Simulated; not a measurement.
HfB:

```
Hf B
1.0
     0.00000    2.31000    2.31000
     2.31000    0.00000    2.31000
     2.31000    2.31000    0.00000
Hf B
1 1
Direct
  0.50000 0.50000 0.50000
  0.00000 0.00000 0.00000
```

Base run:

```yaml
Program: an electronic-structure code
Functional: PBE
Potentials_or_basis: built-in PAW
Cutoff: 420 eV
Density_cutoff: 1680 eV
k_mesh: 10 × 10 × 10
Occupations: fermi-dirac, width 0.05 eV
Spin: no spin polarisation
```

Its results: band gap on the k mesh none (metal or under the smearing width); pressure 29.6 GPa.

Task: The run is repeated on the same cell with these changes: functional from PBE to PBEsol; occupations from fermi-dirac, width 0.05 eV to cold, width 0.025 eV. What comes out?

Result: Band gap on the k mesh none (metal or under the smearing width); pressure 23.0 GPa.

Caveats: the pressure on the cell as given is tens of GPa (some runs); so large a pressure means that the cell lies far from this level's equilibrium, or that cutoff or potentials fall short (some runs); the PAW data sets come from PBE, with cores solved anew for the run's functional, which leaves a small shift of forces and pressure (some runs).

Not every run made on this cell is shown here.

Of two timed runs behind this (inputs of 2 atoms), the shorter took 1.4 s of wall time and the longer 2 s, on 1 to 2 threads of Arm Neoverse V2 or Intel Xeon at 2.3 GHz. Among them: PBE single point, 2 s on one thread. The hosts were shared, so the times are rough. The program was a development build.
